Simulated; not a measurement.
# Ti2AlC: the cell at several levels of theory, part 2 of 2

Plane waves. The steps go on from the part before.

## 3. r2SCAN: cell and atoms

Start: the result of step 2.

The input, input.yaml:

```yaml
crystal:
  lattice:
    - [3.0659430388, 0.0, 0.0]
    - [-1.5329715194, 2.6551845582, 0.0]
    - [0.0, 0.0, 13.7482454158]
  atoms:
    - { symbol: Ti, position: [0.3333333333, 0.6666666667, 0.0832186541] }
    - { symbol: Ti, position: [0.6666666667, 0.3333333333, 0.5832186541] }
    - { symbol: Ti, position: [0.6666666667, 0.3333333333, 0.9167813459] }
    - { symbol: Ti, position: [0.3333333333, 0.6666666667, 0.4167813459] }
    - { symbol: Al, position: [0.3333333333, 0.6666666667, 0.75] }
    - { symbol: Al, position: [0.6666666667, 0.3333333333, 0.25] }
    - { symbol: C, position: [0.0, 0.0, 0.0] }
    - { symbol: C, position: [0.0, 0.0, 0.5] }
kpoints:
  mp_grid: { grid: [12, 12, 2] }
hamiltonian:
  xc: r2scan
scf:
  occupations: { method: fermi_dirac, width: 0.02 }
relax:
  f_tol: 0.005
  cell: {}
```

Started as:

```sh
$ dft run input.yaml --threads 4 --pin off --max-ram 9216MiB --backend cpu --events-out ev --progress --plain --runs-dir out
```

What it wrote:

```text
Warning: RAYON_NUM_THREADS=4 ignored (pool sized by the plan → 4); use --threads N
Engine: dft, aarch64-unknown-linux-gnu
Pseudopotentials: kind: paw
Pseudopotential: Ti, paw, valence charge 12, recommended cutoff 500 eV (meta_gga), Ti.paw
Pseudopotential: Al, paw, valence charge 3, recommended cutoff 500 eV (meta_gga), Al.paw
Pseudopotential: C, paw, valence charge 4, recommended cutoff 500 eV (meta_gga), C.paw
Functional definition: r2SCAN
  parameter k0 = 0.174
  parameter k1 = 0.065
  parameter a1 = 4.9479
  exchange = r2scan_x(k0 = k0, k1 = k1, a1 = a1)
  correlation = r2scan_c
Crystal: 8 atoms, lattice volume = 111.920 Å³
Basis set: ecut = 500 eV, 2859 PW (Γ), exchange–correlation on 96×96×432 points (64 copies of the dense FFT grid, shifted against one another)
Bands: 39, of which v1, the nominal top of the filled ones, is band 31 counted from 1 (30 counted from 0)
Symmetry: 24 space group operations
Space group: P63/mmc (ITA 194), of the structure as read, at distance tolerance 4.8e-5 Å
k-points: 38 of 288
Non-local potential: Ti, projectors of the file, l = 0: 3, l = 1: 2, l = 2: 3, l = 3: 1
Non-local potential: Al, projectors of the file, l = 0: 2, l = 1: 2, l = 2: 1
Non-local potential: C, projectors of the file, l = 0: 2, l = 1: 2, l = 2: 1
PAW form: soft (Blöchl's): semilocal exchange-correlation on the pseudo side does not see the compensation charge
PAW frozen core: Ti, regenerated for the run's functional (the file was generated under x = pbe(κ = 0.804, μ = 0.2195149727645171), c = pbe(β = 0.06672455060314922))
PAW frozen core: Al, regenerated for the run's functional (the file was generated under x = pbe(κ = 0.804, μ = 0.2195149727645171), c = pbe(β = 0.06672455060314922))
PAW frozen core: C, regenerated for the run's functional (the file was generated under x = pbe(κ = 0.804, μ = 0.2195149727645171), c = pbe(β = 0.06672455060314922))
PAW one-centre angular grid: Ti, 590 points (default); XC on 160 Gauss nodes
PAW one-centre angular grid: Al, 302 points (default); XC on 160 Gauss nodes
PAW one-centre angular grid: C, 302 points (default); XC on 239 of its mesh's 2573 points in the sphere
Initial density: superposition of atomic densities (neutral atoms: chi_scale 0, normalization atom), corrected by the library's trained network
Initial wavefunctions: pseudopotential atomic-orbital guess
Functional: x = r2scan, c = r2scan; τ floored in thin density (d = 2e-4 eV/Å³)
SCF iter   1: F=—  HF=-11607.921475 eV  |F-HF|=—  |Δ(HF+E_count)|=         —  Δρ=1.63e-2  dr2=3.53e-1  dr2_τ=3.52e-1  ethr=1.77e-3  ⟨swp⟩=6.3  Hψ=6183  notcnv=0
preconditioner: auto → Kerker (q_TF=auto, 2.473 Å⁻¹)  [metal: Δε(μ)=0.030 eV  Ē_g=5.946 eV  σ=0.020 eV  W_gap=0.36  n_scr=28 (ndim 8)  ℏωp=19.2 eV  f_vac=0.000  D(μ)=2.45/eV (n_scr^D=8)]
SCF iter   2: F=—  HF=-11608.028942 eV  |F-HF|=—  |Δ(HF+E_count)|=   1.07e-1  Δρ=4.15e-3  dr2=1.38e-2  dr2_τ=6.07e-3  ethr=5.69e-4  ⟨swp⟩=3.8  Hψ=3273  notcnv=0  defer=82
preconditioner: auto → Resta (q_TF=auto, 2.473 Å⁻¹)  ε∞=12.0  [insulator: Δε(μ)=0.045 eV  Ē_g=5.788 eV  σ=0.020 eV  W_gap=0.51  n_scr=28 (ndim 8)  ℏωp=19.2 eV  f_vac=0.000  D(μ)=2.01/eV (n_scr^D=6)  ε∞_Penn≈12.0]
SCF iter   3: F=—  HF=-11608.032421 eV  |F-HF|=—  |Δ(HF+E_count)|=   3.48e-3  Δρ=2.36e-3  dr2=3.93e-3  dr2_τ=3.26e-4  ethr=2.22e-5  ⟨swp⟩=2.2  Hψ=1761  notcnv=0  defer=44
automatic band count: iteration 3 solves 38 bands in place of 39: the levels show a gap, and the empty bands left out lie too high to hold charge; the band table lists the bands solved (type scf.n_extra_bands for more)
SCF iter   4: F=—  HF=-11608.034714 eV  |F-HF|=—  |Δ(HF+E_count)|=   2.29e-3  Δρ=4.19e-4  dr2=2.11e-4  dr2_τ=7.27e-6  ethr=6.34e-6  ⟨swp⟩=2.4  Hψ=2344  notcnv=0  defer=44
SCF iter   5: F=—  HF=-11608.034744 eV  |F-HF|=—  |Δ(HF+E_count)|=   3.07e-5  Δρ=1.21e-4  dr2=3.21e-5  dr2_τ=4.81e-6  ethr=3.40e-7  ⟨swp⟩=2.0  Hψ=1937  notcnv=0  defer=44
SCF iter   6: F=—  HF=-11608.034740 eV  |F-HF|=—  |Δ(HF+E_count)|=   4.16e-6  Δρ=4.10e-5  dr2=2.00e-6  dr2_τ=5.16e-8  ethr=5.18e-8  ⟨swp⟩=2.0  Hψ=1977  notcnv=0  defer=44
SCF iter   7: F=-11608.034741 eV  HF=-11608.034741 eV  |F-HF|=2.95e-8  |Δ(HF+E_count)|=   3.69e-7  Δρ=7.59e-6  dr2=7.97e-8  dr2_τ=4.70e-9  ethr=1.61e-10  ⟨swp⟩=3.0  Hψ=5453  notcnv=0
SCF 1 converged in 7 iterations: F = -11608.034741 eV  dr2 = 7.97e-8
relax step   1: F+E_penalty+E_count = -11608.03474055 eV  Δ(F+E_penalty+E_count) = +0.000e0 eV  max|allowed force component| = 2.489e-2 eV/Å  Δτ_max = 0.0000 Å  P = -1.394 GPa  Ω = 111.920 Å³  (7 SCF iters, dr2 threshold 1.00e-7 eV, accepted)
Crystal: 8 atoms, lattice volume = 110.288 Å³
Basis set: ecut = 500 eV, 2821 PW (Γ), exchange–correlation on 96×96×432 points (64 copies of the dense FFT grid, shifted against one another)
Initial density: handed on by an earlier stage of this run
Initial wavefunctions: those handed on with the density
iter 1 solved again at ethr=4.96e-6 eV; its pass at ethr=3.10e-3 eV (dr2=3.07e-3 eV) is discarded
SCF iter   1: F=—  HF=-11608.011075 eV  |F-HF|=—  |Δ(HF+E_count)|=         —  Δρ=1.62e-3  dr2=3.20e-3  dr2_τ=2.95e-2  ethr=4.96e-6  ⟨swp⟩=2.0  Hψ=7521  notcnv=0
automatic band count: iteration 1 solves 37 bands in place of 39: the levels show a gap, and the empty bands left out lie too high to hold charge; the band table lists the bands solved (type scf.n_extra_bands for more)
preconditioner: auto → Kerker (q_TF=auto, 2.479 Å⁻¹)  [metal: Δε(μ)=0.032 eV  Ē_g=5.510 eV  σ=0.020 eV  W_gap=0.37  n_scr=28 (ndim 8)  ℏωp=19.4 eV  f_vac=0.000  D(μ)=2.50/eV (n_scr^D=8)]
SCF iter   2: F=—  HF=-11608.036925 eV  |F-HF|=—  |Δ(HF+E_count)|=   2.58e-2  Δρ=6.12e-4  dr2=6.45e-4  dr2_τ=4.19e-5  ethr=4.96e-6  ⟨swp⟩=8.4  Hψ=5394  notcnv=0  defer=79
automatic band count: iteration 2 solves 39 bands in place of 37: the levels no longer show a gap clear of their residuals, so the SCF keeps every band
SCF iter   3: F=—  HF=-11608.036927 eV  |F-HF|=—  |Δ(HF+E_count)|=   2.26e-6  Δρ=3.19e-4  dr2=2.34e-4  dr2_τ=4.74e-6  ethr=1.04e-6  ⟨swp⟩=1.1  Hψ=1793  notcnv=0  defer=82
SCF iter   4: F=—  HF=-11608.036922 eV  |F-HF|=—  |Δ(HF+E_count)|=   5.04e-6  Δρ=9.11e-5  dr2=1.62e-5  dr2_τ=1.66e-6  ethr=3.78e-7  ⟨swp⟩=2.0  Hψ=1846  notcnv=0  defer=82
SCF iter   5: F=—  HF=-11608.036920 eV  |F-HF|=—  |Δ(HF+E_count)|=   2.00e-6  Δρ=2.80e-5  dr2=1.11e-6  dr2_τ=7.09e-8  ethr=2.61e-8  ⟨swp⟩=2.0  Hψ=1955  notcnv=0  defer=82
SCF iter   6: F=-11608.036921 eV  HF=-11608.036921 eV  |F-HF|=1.77e-8  |Δ(HF+E_count)|=   2.80e-7  Δρ=7.40e-6  dr2=8.21e-8  dr2_τ=2.04e-9  ethr=1.29e-9  ⟨swp⟩=4.1  Hψ=4420  notcnv=0
SCF 2 converged in 6 iterations: F = -11608.036921 eV  dr2 = 8.21e-8
relax step   2: F+E_penalty+E_count = -11608.03692058 eV  Δ(F+E_penalty+E_count) = -2.180e-3 eV  max|allowed force component| = 1.311e-1 eV/Å  Δτ_max = 0.0097 Å  P = +0.518 GPa  Ω = 110.288 Å³  energy of the carried Pulay correction = +6.493e-4 eV  (6 SCF iters, dr2 threshold 8.00e-7 eV, accepted)
Crystal: 8 atoms, lattice volume = 110.929 Å³
Basis set: ecut = 500 eV, 2823 PW (Γ), exchange–correlation on 96×96×432 points (64 copies of the dense FFT grid, shifted against one another)
iter 1 solved again at ethr=3.15e-6 eV; its pass at ethr=3.10e-3 eV (dr2=1.95e-3 eV) is discarded
SCF iter   1: F=—  HF=-11608.032680 eV  |F-HF|=—  |Δ(HF+E_count)|=         —  Δρ=8.82e-4  dr2=1.89e-3  dr2_τ=1.16e-2  ethr=3.15e-6  ⟨swp⟩=3.2  Hψ=7525  notcnv=0  defer=1
preconditioner: auto → Resta (q_TF=auto, 2.476 Å⁻¹)  ε∞=12.1  [insulator: Δε(μ)=0.049 eV  Ē_g=5.803 eV  σ=0.020 eV  W_gap=0.55  n_scr=28 (ndim 8)  ℏωp=19.3 eV  f_vac=0.000  D(μ)=1.82/eV (n_scr^D=6)  ε∞_Penn≈12.1]
SCF iter   2: F=—  HF=-11608.039700 eV  |F-HF|=—  |Δ(HF+E_count)|=   7.02e-3  Δρ=3.74e-4  dr2=3.91e-4  dr2_τ=8.30e-6  ethr=3.04e-6  ⟨swp⟩=2.0  Hψ=2932  notcnv=0
SCF iter   3: F=—  HF=-11608.039660 eV  |F-HF|=—  |Δ(HF+E_count)|=   3.91e-5  Δρ=1.51e-4  dr2=3.38e-5  dr2_τ=3.71e-6  ethr=6.31e-7  ⟨swp⟩=2.0  Hψ=1907  notcnv=0
SCF iter   4: F=—  HF=-11608.039659 eV  |F-HF|=—  |Δ(HF+E_count)|=   1.77e-6  Δρ=5.07e-5  dr2=3.75e-6  dr2_τ=3.22e-7  ethr=5.45e-8  ⟨swp⟩=2.0  Hψ=2045  notcnv=0
SCF iter   5: F=-11608.039658 eV  HF=-11608.039659 eV  |F-HF|=6.95e-8  |Δ(HF+E_count)|=   1.70e-7  Δρ=1.71e-5  dr2=3.76e-7  dr2_τ=4.06e-8  ethr=1.29e-9  ⟨swp⟩=4.2  Hψ=4544  notcnv=0
SCF 3 converged in 5 iterations: F = -11608.039658 eV  dr2 = 3.76e-7
relax step   3: F+E_penalty+E_count = -11608.03965844 eV  Δ(F+E_penalty+E_count) = -2.738e-3 eV  max|allowed force component| = 2.241e-2 eV/Å  Δτ_max = 0.0065 Å  P = -0.095 GPa  Ω = 110.929 Å³  energy of the carried Pulay correction = +3.933e-4 eV  (5 SCF iters, dr2 threshold 8.00e-7 eV, accepted)
Crystal: 8 atoms, lattice volume = 110.913 Å³
iter 1 solved again at ethr=1.21e-7 eV; its pass at ethr=3.10e-3 eV (dr2=7.50e-5 eV) is discarded
SCF iter   1: F=—  HF=-11608.039650 eV  |F-HF|=—  |Δ(HF+E_count)|=         —  Δρ=1.27e-4  dr2=6.17e-5  dr2_τ=1.39e-4  ethr=1.21e-7  ⟨swp⟩=1.6  Hψ=6000  notcnv=0
automatic band count: iteration 1 solves 37 bands in place of 39: the levels show a gap, and the empty bands left out lie too high to hold charge; the band table lists the bands solved (type scf.n_extra_bands for more)
preconditioner: auto → Resta (q_TF=auto, 2.476 Å⁻¹)  ε∞=13.4  [insulator: Δε(μ)=0.047 eV  Ē_g=5.493 eV  σ=0.020 eV  W_gap=0.52  n_scr=28 (ndim 8)  ℏωp=19.3 eV  f_vac=0.000  D(μ)=1.91/eV (n_scr^D=6)  ε∞_Penn≈13.4]
SCF iter   2: F=—  HF=-11608.039717 eV  |F-HF|=—  |Δ(HF+E_count)|=   6.67e-5  Δρ=6.08e-5  dr2=1.48e-5  dr2_τ=1.37e-7  ethr=9.95e-8  ⟨swp⟩=2.8  Hψ=2506  notcnv=0
SCF iter   3: F=—  HF=-11608.039711 eV  |F-HF|=—  |Δ(HF+E_count)|=   5.94e-6  Δρ=3.15e-5  dr2=1.17e-6  dr2_τ=8.82e-8  ethr=2.39e-8  ⟨swp⟩=2.0  Hψ=1969  notcnv=0
SCF iter   4: F=—  HF=-11608.039710 eV  |F-HF|=—  |Δ(HF+E_count)|=   2.01e-7  Δρ=9.41e-6  dr2=1.24e-7  dr2_τ=9.38e-9  ethr=1.89e-9  ⟨swp⟩=2.0  Hψ=1936  notcnv=0
SCF iter   5: F=—  HF=-11608.039710 eV  |F-HF|=—  |Δ(HF+E_count)|=   3.03e-9  Δρ=3.46e-6  dr2=3.27e-8  dr2_τ=1.25e-9  ethr=5.06e-11  ⟨swp⟩=4.0  Hψ=4461  notcnv=0
SCF iter   6: F=-11608.039710 eV  HF=-11608.039710 eV  |F-HF|=2.62e-10  |Δ(HF+E_count)|=   2.24e-9  Δρ=1.02e-6  dr2=1.40e-9  dr2_τ=8.16e-11  ethr=5.06e-11  ⟨swp⟩=4.0  Hψ=4347  notcnv=0
SCF 4 converged in 6 iterations: F = -11608.039710 eV  dr2 = 1.40e-9
relax step   4: F+E_penalty+E_count = -11608.03971044 eV  Δ(F+E_penalty+E_count) = -5.200e-5 eV  max|allowed force component| = 4.339e-3 eV/Å  Δτ_max = 0.0007 Å  P = -0.031 GPa  Ω = 110.913 Å³  energy of the carried Pulay correction = +3.995e-4 eV  (6 SCF iters, dr2 threshold 3.14e-8 eV, accepted)
Initial wavefunctions: pseudopotential atomic-orbital guess (no wavefunctions were taken with the density)
iter 1 solved again at ethr=4.81e-8 eV; its pass at ethr=3.10e-3 eV (dr2=2.98e-5 eV) is discarded
SCF iter   1: F=—  HF=-11608.039306 eV  |F-HF|=—  |Δ(HF+E_count)|=         —  Δρ=1.88e-5  dr2=4.25e-8  dr2_τ=4.83e-7  ethr=4.81e-8  ⟨swp⟩=3.1  Hψ=9801  notcnv=0
preconditioner: auto → Resta (q_TF=auto, 2.476 Å⁻¹)  ε∞=12.1  [insulator: Δε(μ)=0.046 eV  Ē_g=5.808 eV  σ=0.020 eV  W_gap=0.52  n_scr=28 (ndim 8)  ℏωp=19.3 eV  f_vac=0.000  D(μ)=1.95/eV (n_scr^D=6)  ε∞_Penn≈12.1]
SCF iter   2: F=—  HF=-11608.039306 eV  |F-HF|=—  |Δ(HF+E_count)|=   4.87e-7  Δρ=1.01e-5  dr2=1.55e-8  dr2_τ=2.04e-8  ethr=6.85e-11  ⟨swp⟩=3.1  Hψ=2800  notcnv=0
SCF iter   3: F=—  HF=-11608.039306 eV  |F-HF|=—  |Δ(HF+E_count)|=   3.75e-8  Δρ=1.58e-6  dr2=3.18e-9  dr2_τ=3.10e-10  ethr=2.49e-11  ⟨swp⟩=3.0  Hψ=2550  notcnv=0
SCF iter   4: F=—  HF=-11608.039306 eV  |F-HF|=—  |Δ(HF+E_count)|=  2.76e-10  Δρ=3.83e-7  dr2=9.00e-11  dr2_τ=3.25e-11  ethr=5.14e-12  ⟨swp⟩=2.0  Hψ=2045  notcnv=0
SCF iter   5: F=-11608.039306 eV  HF=-11608.039306 eV  |F-HF|=7.28e-12  |Δ(HF+E_count)|=  1.31e-10  Δρ=1.09e-7  dr2=1.74e-11  dr2_τ=1.67e-12  ethr=1.00e-12  ⟨swp⟩=4.0  Hψ=4485  notcnv=0
SCF 5 converged in 5 iterations: F = -11608.039306 eV  dr2 = 1.74e-11
relax step   5: F+E_penalty+E_count = -11608.03930558 eV  Δ(F+E_penalty+E_count) = +4.049e-4 eV  max|allowed force component| = 4.320e-3 eV/Å  Δτ_max = 0.0000 Å  P = -0.032 GPa  Ω = 110.913 Å³  stress off target by 3.41e-2 GPa  SCF on the basis re-selected at this cell (its energy is not comparable with the rows above)  (5 SCF iters)
basis re-selected at this cell: Δ(F+E_penalty+E_count) = +4.049e-4 eV, ΔP = -0.001 GPa vs the last step (what re-selecting the basis moved, of the pressure what is left beyond the Pulay correction that the steps carried, after the strain that the cell walked since its last selection, with what the two solves' SCF thresholds leave and, on support functions, any second-order correction that the steps lacked; it is no measure of the basis error at this ecutwfc). This SCF's stress stands 3.41e-2 GPa from its target on what of the cell is left free (relax.cell.stress_tol is 5.00e-2 GPa) and its largest allowed force component is 4.32e-3 eV/Å (relax.f_tol is 5.00e-3 eV/Å): within both
SCF converged after 5 iterations
Free energy (F): -11608.039306 eV
Harris-Foulkes:  -11608.039306 eV  (|F-HF|=7.28e-12)
Internal energy: -11608.036604 eV  (E = F + TS)
E sigma→0 (E₀):  -11608.037955 eV
Entropy (-TS):   -0.002701 eV (-0.338 meV/atom)
Fermi energy:    11.564240 eV
--- Per-component energies (eV) ---
  E_band       = -691.400028
  E_kinetic    = 1318.752071
  E_local      = -5558.066864  (includes V_loc(G=0)·N_el)
  E_nonlocal   = 95.717963
  E_hartree    = 2436.676560
  E_xc         = -544.459525
  E_vxc        = -730.372153  (∫ρ·V_xc dr)
  E_paw        = -5372.338212  (= ΣΔE_a)
  E_vpaw       = -736.545827  (= ΣTr[D̂ρ^β])
  E_aug_tail   = 0.000372  (compensation charges beyond the density's cutoff)
  E_vtau       = 45.761548  (kinetic-family band-sum trace: ∫τ·v_τ [+ j·A + Jᵃ·Aᵃ] dr)
  E_ewald      = -3983.135376
  E_core_change = -1.183592  (= ΣΔE_core)
  E_smearing   = -0.002701  (= −TS)
  E_closure    = -0.000000  (closes the sum)
  Σ components = -11608.039306   (vs F -11608.039306, Δ=0.00e0)
--- Forces (eV/Å), atoms counted from 1 ---
  atom   1  Ti    -0.00000000    -0.00000000    -0.00431995
  atom   2  Ti     0.00000000     0.00000000    -0.00431995
  atom   3  Ti    -0.00000000     0.00000000     0.00431995
  atom   4  Ti     0.00000000    -0.00000000     0.00431995
  atom   5  Al    -0.00000000    -0.00000000     0.00000000
  atom   6  Al     0.00000000     0.00000000    -0.00000000
  atom   7  C      0.00000000    -0.00000000    -0.00000000
  atom   8  C      0.00000000    -0.00000000     0.00000000
  max |Σ_I F_I| component: 8.24e-17 eV/Å
--- Stress (GPa, compression-positive) ---
       -0.031664       0.000000       0.000000
        0.000000      -0.031664       0.000000
        0.000000       0.000000      -0.034116
  P = ⅓ Tr σ = -0.0325 GPa (-0.325 kbar)
--- Relaxed structure (4 steps of the walk, 4 accepted, 1 SCFs on fresh bases) ---
  F+E_penalty+E_count = -11608.03930558 eV   max|allowed force component| = 4.320e-3 eV/Å   (the final SCF, on the basis selected at the relaxed cell)
  cell:  # Å, volume = 110.9129 Å³
    - [3.0549061499607095, -2.7773047379846946e-33, 3.0751032711471593e-19]
    - [-1.5274530749803548, 2.645626332043288, -1.5375516355735806e-19]
    - [1.378932156119385e-18, -5.4943847880841055e-34, 13.723214929828483]
  atoms:
    - { symbol: Ti, position: [0.33333333333333326, 0.6666666666666665, 0.08339182347460372] }
    - { symbol: Ti, position: [0.6666666666666666, 0.33333333333333326, 0.5833918234746035] }
    - { symbol: Ti, position: [0.6666666666666666, 0.33333333333333326, 0.9166081765253961] }
    - { symbol: Ti, position: [0.33333333333333326, 0.6666666666666665, 0.41660817652539606] }
    - { symbol: Al, position: [0.33333333333333326, 0.6666666666666665, 0.7499999999999998] }
    - { symbol: Al, position: [0.6666666666666666, 0.33333333333333326, 0.24999999999999994] }
    - { symbol: C, position: [-1.3676757368866737e-34, -1.3751368713665022e-34, 1.9715282563247915e-21] }
    - { symbol: C, position: [9.62964972193618e-35, -1.1938001410764142e-34, 0.4999999999999999] }
```

It took 24 s on 4 threads of Arm Neoverse V1, shared host; peak memory 0.79 GiB.

The steps:

```tsv
step	energy change (meV/atom)	largest force (eV/Å)	pressure (GPa)	volume (Å³/atom)
1	0.0	0.0249	-1.39	13.990
2	-0.3	0.1311	0.52	13.786
3	-0.6	0.0224	-0.09	13.866
4	-0.6	0.0043	-0.03	13.864
5	-0.6	0.0043	-0.03	13.864
```

Step 5 solves the same cell on a plane-wave basis chosen anew, so the energy can jump there without a move.

The table lists every geometry solved, with passes on a fresh basis, whose energies don't compare exactly with the rows above.

|  | before | after | change |
| --- | --- | --- | --- |
| a (Å) | 3.066 | 3.055 | -0.36 % |
| c (Å) | 13.748 | 13.723 | -0.18 % |
| volume (Å³/atom) | 13.990 | 13.864 | -0.90 % |
| shortest distance (Å) | 2.108 | 2.102 | -0.25 % |
| space group | P6_3/mmc | P6_3/mmc | same |

## 4. The cells side by side

What follows sums up all 2 parts.

```
 level  a (Å)   c (Å)  volume (Å³/atom)  space group  SCF geometries
   PBE  3.066  13.748            13.990     P6_3/mmc               5
r2SCAN  3.055  13.723            13.864     P6_3/mmc               5
```

The first relaxation changed the volume by +1.0 % from the start. r2SCAN gives the smallest cell and PBE the largest; they differ by 0.9 % in volume, a mean of 0.3 % in length.
